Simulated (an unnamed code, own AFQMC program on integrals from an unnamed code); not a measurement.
# AlGeH2 (doublet): quantum Monte Carlo beside coupled cluster at scale of all distances = 2.404, cc-pVDZ

Aim: compute AlGeH2 (doublet) with auxiliary-field quantum Monte Carlo on the same integrals as coupled cluster, and set the energies side by side.

The runs use the unnamed code, Gaussian basis, and an in-house AFQMC program on its integrals; all values are calculated; cc-pVDZ, frozen cores.

The runs, in order: PBE (unrestricted); r2SCAN (unrestricted); PBE0 (unrestricted); B3LYP (unrestricted); wB97M-V (unrestricted); B2PLYP (unrestricted); CCSD(T) on UHF; Phaseless AFQMC, CISD trial on UHF; CCSD(T) on ROHF; Phaseless AFQMC, CISD trial on ROHF; Phaseless AFQMC, single-determinant trial on ROHF.

8 further runs of the same task are left out: 1 for a known fault of the program, 7 that didn't finish. Runs told in other sessions of the task aren't counted.

## (1) The system

The geometry derives from a PBE0/def2-TZVP stationary point (not a proven minimum). All distances are scaled together. No spin-orbit coupling is included. The filled d shell of Ge may be among the frozen orbitals whatever the setting's name suggests.

4 atoms, charge 0, spin multiplicity 2.

Atoms are counted from 1 here; the program's logs count them from 0.

No contacts short enough for the rule that draws bonds.

## (2) PBE (unrestricted)

Input file in.yaml:

```yaml
crystal:
  periodic: [false, false, false]
  atoms:
    - {symbol: Ge, position_ang: [0.000000, 0.000000, 1.763180]}
    - {symbol: Al, position_ang: [0.000000, 0.000000, -4.280969]}
    - {symbol: H, position_ang: [0.000000, -3.304603, -6.235609]}
    - {symbol: H, position_ang: [0.000000, 3.304603, -6.235609]}
basis:
  gaussian: {orbitals: cc-pVDZ}
magnetization: {spin_polarized: true, initial_magnetization: 1}
hamiltonian: {xc: {name: PBE}}
output: {orbitals: {seedname: orbitals}}
```

The run is started by

```
$ dft run in.yaml --threads 1 --pin off --events-out ev --progress --plain --max-ram 1382MiB
```

The log of the run:

```text
Functional definition: PBE
  name "PBE"
  cite "Perdew, Burke & Ernzerhof, Phys. Rev. Lett. 77, 3865 (1996) doi:10.1103/PhysRevLett.77.3865"
  parent pbe
  parameter kappa = 0.804
  parameter beta = 0.06672455060314922
  exchange = pbe_x(kappa = kappa, mu = beta*pi^2/3)
  correlation = pbe_c(beta = beta)
599 factors; integrals over basis functions are off by at most 3.0e-4 eV
mean field evaluation 1: about -63113.4004 eV, gradient 1.9e1 eV
mean field evaluation 2: about -63056.2744 eV, gradient 4.7e1 eV
mean field evaluation 4: about -63114.7424 eV, gradient 1.5e1 eV
mean field evaluation 8: about -63115.9961 eV, gradient 1.3e1 eV
mean field evaluation 16: about -63124.1673 eV, gradient 5.6e0 eV
mean field evaluation 32: about -63125.1624 eV, gradient 1.4e-3 eV
mean field evaluation 64: about -63125.0558 eV, gradient 4.0e-2 eV
mean field evaluation 96: about -63113.4004 eV, gradient 1.9e1 eV
mean field evaluation 128: about -63122.3075 eV, gradient 7.5e0 eV
mean field evaluation 160: about -63125.1573 eV, gradient 2.5e-2 eV
mean field evaluation 192: about -63125.1298 eV, gradient 9.3e-2 eV
mean field evaluation 224: about -63123.7140 eV, gradient 6.4e0 eV
mean field evaluation 256: about -63124.8233 eV, gradient 3.6e-2 eV
mean field evaluation 288: about -63119.8993 eV, gradient 9.6e0 eV
mean field evaluation 320: about -63125.0925 eV, gradient 5.8e-2 eV
mean field evaluation 352: about -63125.0034 eV, gradient 1.7e-1 eV
mean field -63125.16236131 eV, -2319.8069290064 hartree, gradient 1.2e-6 eV, S^2 2.402489; 21 other end points of the search recorded, 0 dependent functions left out
reference -63125.16242135 eV, -2319.8069312129 hartree; 24, 23 occupied and 31, 32 virtual orbitals, 599 factors
Total energy: -63125.16242135 eV, -2319.8069312129 hartree
```

Wall time 33 s (1 thread of Intel Xeon 6975P-C (Granite Rapids), shared host).

From the report: ⟨S²⟩ of the determinant 2.402 (pure doublet: 0.75). The determinant of PBE (⟨S²⟩ 2.40) is far from a pure spin state, so its energy mixes those of several spin states; that is harmless only where they are near-degenerate.

## (3) r2SCAN (unrestricted)

Changes to in.yaml since step 2:

```diff
@@ -10,3 +10,2 @@
 magnetization: {spin_polarized: true, initial_magnetization: 1}
-hamiltonian: {xc: {name: PBE}}
-output: {orbitals: {seedname: orbitals}}
+hamiltonian: {xc: {name: r2SCAN}}
```

Launched as before.

The log of the run, cut to the lines that bear on the results:

```text
Functional definition: r2SCAN
  name "r2SCAN"
  cite "Furness, Kaplan, Ning, Perdew & Sun, J. Phys. Chem. Lett. 11, 8208 (2020) doi:10.1021/acs.jpclett.0c02405"
  cite "Furness, Kaplan, Ning, Perdew & Sun, J. Phys. Chem. Lett. 11, 9248 (2020) doi:10.1021/acs.jpclett.0c03077"
  parent r2scan
[...]
599 factors; integrals over basis functions are off by at most 3.0e-4 eV
[...]
mean field -63136.31984460 eV, -2320.2169589544 hartree, gradient 8.7e-7 eV, S^2 2.454687; 30 other end points of the search recorded, 0 dependent functions left out
reference -63136.31986488 eV, -2320.2169596996 hartree; 24, 23 occupied and 31, 32 virtual orbitals, 599 factors
Total energy: -63136.31986488 eV, -2320.2169596996 hartree
```

Wall time 1.9 min (1 thread of Intel Xeon 6975P-C (Granite Rapids), shared host).

From the report: ⟨S²⟩ of the determinant 2.455 (pure doublet: 0.75). The determinant of r2SCAN (⟨S²⟩ 2.45) is far from a pure spin state, so its energy mixes those of several spin states; that is harmless only where they are near-degenerate.

## (4) PBE0 (unrestricted)

Changes to in.yaml since step 3:

```diff
@@ -10,2 +10,3 @@
 magnetization: {spin_polarized: true, initial_magnetization: 1}
-hamiltonian: {xc: {name: r2SCAN}}
+hamiltonian: {xc: {name: PBE0}}
+output: {orbitals: {seedname: orbitals}}
```

Launched as before.

The log of the run, cut to the lines that bear on the results:

```text
Functional definition: PBE0
  name "PBE0"
  cite "Adamo & Barone, J. Chem. Phys. 110, 6158 (1999) doi:10.1063/1.478522"
  cite "Perdew, Burke & Ernzerhof, Phys. Rev. Lett. 77, 3865 (1996) doi:10.1103/PhysRevLett.77.3865"
  parent pbe
[...]
599 factors; integrals over basis functions are off by at most 3.0e-4 eV
[...]
mean field -63127.20554182 eV, -2319.8820145052 hartree, gradient 2.1e-6 eV, S^2 2.542824; 22 other end points of the search recorded, 0 dependent functions left out
reference -63127.20558694 eV, -2319.8820161634 hartree; 24, 23 occupied and 31, 32 virtual orbitals, 599 factors
Total energy: -63127.20558694 eV, -2319.8820161634 hartree
```

It took 45 s on 1 thread of Intel Xeon 6975P-C (Granite Rapids), shared host.

From the report: ⟨S²⟩ of the determinant 2.543 (pure doublet: 0.75). The determinant of PBE0 (⟨S²⟩ 2.54) is far from a pure spin state, so its energy mixes those of several spin states; that is harmless only where they are near-degenerate.

## (5) B3LYP (unrestricted)

Changes to in.yaml since step 4:

```diff
@@ -10,3 +10,2 @@
 magnetization: {spin_polarized: true, initial_magnetization: 1}
-hamiltonian: {xc: {name: PBE0}}
-output: {orbitals: {seedname: orbitals}}
+hamiltonian: {xc: {name: B3LYP}}
```

The command is unchanged.

The log of the run, cut to the lines that bear on the results:

```text
Functional definition: B3LYP
  name "B3LYP"
  cite "Stephens, Devlin, Chabalowski & Frisch, J. Phys. Chem. 98, 11623 (1994) doi:10.1021/j100096a001"
  cite "Becke, Phys. Rev. A 38, 3098 (1988) doi:10.1103/PhysRevA.38.3098"
  cite "Lee, Yang & Parr, Phys. Rev. B 37, 785 (1988) doi:10.1103/PhysRevB.37.785"
  cite "Vosko, Wilk & Nusair, Can. J. Phys. 58, 1200 (1980) doi:10.1139/p80-159"
[...]
599 factors; integrals over basis functions are off by at most 3.0e-4 eV
[...]
mean field -63139.64408761 eV, -2320.3391226320 hartree, gradient 3.1e-6 eV, S^2 2.351838; 27 other end points of the search recorded, 0 dependent functions left out
reference -63139.64444239 eV, -2320.3391356698 hartree; 24, 23 occupied and 31, 32 virtual orbitals, 599 factors
Total energy: -63139.64444239 eV, -2320.3391356698 hartree
```

It took 58 s on 1 thread of Intel Xeon 6975P-C (Granite Rapids), shared host.

From the report: ⟨S²⟩ of the determinant 2.352 (pure doublet: 0.75). The determinant of B3LYP (⟨S²⟩ 2.35) is far from a pure spin state, so its energy mixes those of several spin states; that is harmless only where they are near-degenerate.

## (6) wB97M-V (unrestricted)

Changes to in.yaml since step 5:

```diff
@@ -10,2 +10,3 @@
 magnetization: {spin_polarized: true, initial_magnetization: 1}
-hamiltonian: {xc: {name: B3LYP}}
+hamiltonian: {xc: {name: wB97M-V}}
+output: {orbitals: {seedname: orbitals}}
```

Launched as before.

The log of the run, cut to the lines that bear on the results:

```text
Functional definition: wB97M-V
  name "wB97M-V"
  cite "Mardirossian & Head-Gordon, J. Chem. Phys. 144, 214110 (2016) doi:10.1063/1.4952647"
  cite "Becke, J. Chem. Phys. 107, 8554 (1997) doi:10.1063/1.475007"
  cite "Vydrov & Van Voorhis, J. Chem. Phys. 133, 244103 (2010) doi:10.1063/1.3521275"
  # Of w^i u^j: cxij and so on, Table III.
[...]
  gx(w, u) = 1 - cx + cx01*u + cx10*w
  gss(w, u) = css00 + css04*u^4 + css10*w + css20*w^2 + css43*w^4*u^3
  gos(w, u) = cos00 + cos10*w + (cos20 + cos21*u)*w^2 + (cos60 + cos61*u)*w^6
[...]
      + integral(e_c_pw_mod_opposite_spin*gos(b97_w_opposite, b97_u_opposite)) + vv10(b, c)
599 factors; integrals over basis functions are off by at most 3.0e-4 eV
188 factors; integrals over basis functions are off by at most 7.6e-5 eV
[...]
mean field -63133.60603534 eV, -2320.1172283034 hartree, gradient 8.3e-6 eV, S^2 2.531843; 18 other end points of the search recorded, 0 dependent functions left out
reference -63133.60609090 eV, -2320.1172303452 hartree; 24, 23 occupied and 31, 32 virtual orbitals, 599 factors
Total energy: -63133.60609090 eV, -2320.1172303452 hartree
```

Run time: 2.9 min. Hardware: 1 thread of Intel Xeon 6975P-C (Granite Rapids), shared host; peak memory 0.33 GiB.

From the report: ⟨S²⟩ of the determinant 2.532 (pure doublet: 0.75). The determinant of wB97M-V (⟨S²⟩ 2.53) is far from a pure spin state, so its energy mixes those of several spin states; that is harmless only where they are near-degenerate.

## (7) B2PLYP (unrestricted)

Changes to in.yaml since step 6:

```diff
@@ -10,3 +10,3 @@
 magnetization: {spin_polarized: true, initial_magnetization: 1}
-hamiltonian: {xc: {name: wB97M-V}}
-output: {orbitals: {seedname: orbitals}}
+hamiltonian: {xc: {name: B2PLYP}}
+correlation: {electrons: outside_noble_gas}
```

The command is unchanged.

The log of the run, cut to the lines that bear on the results:

```text
Functional definition: B2PLYP
  name "B2PLYP"
  cite "Grimme, J. Chem. Phys. 124, 034108 (2006) doi:10.1063/1.2148954"
  cite "Becke, Phys. Rev. A 38, 3098 (1988) doi:10.1103/PhysRevA.38.3098"
  cite "Lee, Yang & Parr, Phys. Rev. B 37, 785 (1988) doi:10.1103/PhysRevB.37.785"
[...]
599 factors; integrals over basis functions are off by at most 3.0e-4 eV
[...]
mean field -63122.25379145 eV, -2319.7000410355 hartree, gradient 1.3e-9 eV, S^2 2.589146; 24 other end points of the search recorded, 0 dependent functions left out
19 core orbitals not correlated: weight in the atoms' cores, before any rotation towards them, 1.000 or more for the frozen orbitals, at most 0.000 for the correlated occupied ones
reference -63122.25401532 eV, -2319.7000492626 hartree; 5, 4 occupied and 31, 32 virtual orbitals, 599 factors
second order -2.63315706 eV of doubles, -0.00000000 eV of singles
Total energy: -63122.96496773 eV, -2319.7261762817 hartree
```

Wall time 58 s (1 thread of Intel Xeon 6975P-C (Granite Rapids), shared host).

From the report: ⟨S²⟩ of the determinant 2.589 (pure doublet: 0.75). The determinant of B2PLYP (⟨S²⟩ 2.59) is far from a pure spin state, so its energy mixes those of several spin states; that is harmless only where they are near-degenerate.

## (8) CCSD(T) on UHF

Changes to in.yaml since step 7:

```diff
@@ -10,3 +10,2 @@
 magnetization: {spin_polarized: true, initial_magnetization: 1}
-hamiltonian: {xc: {name: B2PLYP}}
-correlation: {electrons: outside_noble_gas}
+correlation: {method: ccsd_t, electrons: outside_noble_gas, hamiltonian_folder: ham}
```

The command is unchanged.

The log of the run, cut to the lines that bear on the results:

```text
Functional definition: HF
  name "HF"
  cite "Fock, Z. Phys. 61, 126 (1930) doi:10.1007/BF01340294"
  parent pbe
[...]
599 factors; integrals over basis functions are off by at most 3.0e-4 eV
[...]
mean field -63080.51020190 eV, -2318.1659924144 hartree, gradient 1.7e-6 eV, S^2 2.715071; 95 other end points of the search recorded, 0 dependent functions left out
determinant -63080.51020190 eV, -2318.1659924144 hartree, with singles and doubles -63083.37245080 eV, -2318.2711781212 hartree
determinant -63080.50565628 eV, -2318.1658253657 hartree, with singles and doubles -63083.36831465 eV, -2318.2710261206 hartree
determinant -63080.49404391 eV, -2318.1653986192 hartree, with singles and doubles -63083.33764530 eV, -2318.2698990427 hartree
determinant -63080.49188296 eV, -2318.1653192058 hartree, with singles and doubles -63083.35364969 eV, -2318.2704871932 hartree
[...]
determinant -63080.05109400 eV, -2318.1491205102 hartree, with singles and doubles -63082.91979254 eV, -2318.2545432369 hartree
determinant -63080.04580246 eV, -2318.1489260496 hartree, with singles and doubles -63082.91539738 eV, -2318.2543817180 hartree
determinant -63080.04557033 eV, -2318.1489175190 hartree, with singles and doubles -63082.91520140 eV, -2318.2543745158 hartree
19 core orbitals not correlated: weight in the atoms' cores, before any rotation towards them, 1.000 or more for the frozen orbitals, at most 0.000 for the correlated occupied ones
reference -63080.51020190 eV, -2318.1659924144 hartree; 5, 4 occupied and 31, 32 virtual orbitals, 599 factors
second order -1.95430021 eV of doubles, -0.00000000 eV of singles
cycle   1  -2.88267620 eV  change    1.5e-6 eV  update   5.0e-6
[...]
cycle   3  -2.88267299 eV  change    1.6e-6 eV  update   3.4e-6
perturbative correction -0.05114828 eV, -0.0018796645 hartree
Total energy: -63083.44402317 eV, -2318.2738083574 hartree
```

Wall time 2.2 min (1 thread of Intel Xeon 6975P-C (Granite Rapids), shared host).

From the report: ⟨S²⟩ of the determinant 2.715 (pure doublet: 0.75); correlation -2.9338 eV; T1 0.024; largest double amplitude 0.11. The determinant of CCSD(T) (⟨S²⟩ 2.72) is far from a pure spin state, so its energy mixes those of several spin states; high orders of coupled cluster remove much of that, low ones don't.

This run also writes the integrals to the folder ham.

## (9) Phaseless AFQMC, CISD trial on UHF

It reads the integrals that the CCSD(T) run on this determinant wrote.

The run is started by

```
$ afqmc ham --method phaseless --trial cisd --walkers 60 --populations 1 --least-time 40 --time-step 0.005 --steps-per-block 50 --equilibration-blocks 40 --max-blocks 300 --target-error 0.00072 --factor-cut 1e-05 --start spin_pure --seed 8879 --release-times 0.24,0.51,0.99,1.62,2.4 --release-step 0.03 --release-every 4 --taylor-order 6
```

The log of the run:

```text
orbitals 36  electrons 5 4  factors 192 of 599
reference energy -2318.16599241 Eh
CCSD correlation -0.10593629 Eh in 30 cycles, weight of the determinant in the CISD state 0.8514
energy of the start -2318.259345 Eh
 block  time / (1/Eh)  mean weight  energy / Eh
     1     0.250  1.0002  -2318.261811
     2     0.500  1.0004  -2318.264772
     3     0.750  0.9994  -2318.266036
     4     1.000  0.9996  -2318.267924
     5     1.250  0.9998  -2318.269560
     6     1.500  1.0006  -2318.270541
     7     1.750  0.9994  -2318.269218
     8     2.000  0.9998  -2318.271727
     9     2.250  0.9999  -2318.272333
    10     2.500  0.9985  -2318.272920
    11     2.750  1.0005  -2318.272437
    16     4.000  0.9995  -2318.275115
    21     5.250  0.9977  -2318.277414
    26     6.500  0.9993  -2318.273944
    31     7.750  1.0005  -2318.281231
    36     9.000  1.0000  -2318.276623
    41    10.250  0.9991  -2318.276218
    46    11.500  1.0012  -2318.278434
    51    12.750  0.9982  -2318.275342
    56    14.000  1.0006  -2318.271345
    61    15.250  0.9980  -2318.272032
    66    16.500  1.0021  -2318.273557
    71    17.750  0.9982  -2318.272373
    76    19.000  1.0002  -2318.274327
    81    20.250  0.9998  -2318.276144
    86    21.500  1.0002  -2318.275581
    91    22.750  1.0004  -2318.275034
    96    24.000  0.9988  -2318.277515
   101    25.250  1.0014  -2318.274215
   106    26.500  0.9989  -2318.277364
   111    27.750  0.9985  -2318.273528
   116    29.000  1.0019  -2318.276412
   121    30.250  0.9990  -2318.275382
   126    31.500  1.0017  -2318.279198
   131    32.750  0.9991  -2318.279264
   136    34.000  0.9993  -2318.276010
   141    35.250  0.9997  -2318.276542
   146    36.500  0.9993  -2318.275644
   151    37.750  1.0002  -2318.276811
   156    39.000  1.0006  -2318.277110
   161    40.250  1.0001  -2318.278203
   166    41.500  0.9992  -2318.275101
   171    42.750  0.9989  -2318.275595
   176    44.000  0.9992  -2318.277179
   181    45.250  1.0020  -2318.274689
   186    46.500  1.0005  -2318.274638
   191    47.750  0.9803  -2318.275679
   196    49.000  1.0005  -2318.277078
blocks merged  error / Eh  count
     1  0.000185  160
     2  0.000241  80
     4  0.000294  40
     8  0.000362  20
    16  0.000465  10
released: time / (1/Eh)  energy / Eh  error  mean overlap
  0.24  -2318.275222  0.000445  1.0002
  0.51  -2318.275297  0.000473  1.0056
  0.99  -2318.275934  0.000469  1.0234
  1.62  -2318.275561  0.000441  1.0476
  2.40  -2318.275834  0.000511  1.0579
energy -2318.275137 +/- 0.000362 Eh
```

Energy -63083.4802 ± 0.0099 eV. Caveats: constraint bias not in the error. The error still grows with block length (0.0080 to 0.0127 eV), so the bar may be too small.

## (10) CCSD(T) on ROHF

Changes to in.yaml since step 8:

```diff
@@ -9,3 +9,3 @@
   gaussian: {orbitals: cc-pVDZ}
-magnetization: {spin_polarized: true, initial_magnetization: 1}
+magnetization: {spin_polarized: false, initial_magnetization: 1}
 correlation: {method: ccsd_t, electrons: outside_noble_gas, hamiltonian_folder: ham}
```

The run is started by

```
$ dft run in.yaml --threads 1 --pin off --events-out ev --progress --plain --max-ram 1382MiB
```

The log of the run, cut to the lines that bear on the results:

```text
Functional definition: HF
  name "HF"
  cite "Fock, Z. Phys. 61, 126 (1930) doi:10.1007/BF01340294"
  parent pbe
[...]
599 factors; integrals over basis functions are off by at most 3.0e-4 eV
[...]
mean field -63077.09537583 eV, -2318.0404998711 hartree, gradient 1.1e-6 eV, S^2 0.750000; 24 other end points of the search recorded, 0 dependent functions left out
[...]
determinant -63077.09537583 eV, -2318.0404998711 hartree, with singles and doubles -63082.08221869 eV, -2318.2237629659 hartree
determinant -63077.00557352 eV, -2318.0371996967 hartree, with singles and doubles -63082.05337054 eV, -2318.2227028158 hartree
determinant -63075.91257550 eV, -2317.9970327604 hartree, with singles and doubles -63081.20212128 eV, -2318.1914199825 hartree
determinant -63075.79340399 eV, -2317.9926532882 hartree, with singles and doubles -63081.27625858 eV, -2318.1941444779 hartree
[...]
determinant -63077.00557352 eV, -2318.0371996967 hartree, with singles and doubles -63082.15673971 eV, -2318.2265015626 hartree
determinant -63074.17450673 eV, -2317.9331599112 hartree, with singles and doubles -63083.21222981 eV, -2318.2652901087 hartree
unrestricted determinant -63080.51020190 eV, -2318.1659924144 hartree, S^2 2.7151
19 core orbitals not correlated: weight in the atoms' cores, before any rotation towards them, 1.000 or more for the frozen orbitals, at most 0.000 for the correlated occupied ones
reference -63074.17450673 eV, -2317.9331599112 hartree; 5, 4 occupied and 31, 32 virtual orbitals, 599 factors
second order -6.19836673 eV of doubles, -0.07047009 eV of singles
cycle   1  -9.03772162 eV  change    1.5e-6 eV  update   1.7e-6
[...]
cycle   6  -9.03770627 eV  change    4.5e-6 eV  update   1.1e-6
perturbative correction -0.83720791 eV, -0.0307668231 hartree
WARN: the results are in doubt because among natural orbitals full CI differs from the method by +0.977 eV
Total energy: -63084.04942090 eV, -2318.2960563137 hartree
In doubt: among natural orbitals full CI differs from the method by +0.977 eV
```

Wall time 71 s (1 thread of Intel Xeon 6975P-C (Granite Rapids), shared host).

From the report: correlation -9.8749 eV; T1 0.444; largest double amplitude 0.43. Mind the lines of doubt at the end of the log.

This run also writes the integrals to the folder ham.

(Continued in part 2 of 2.)
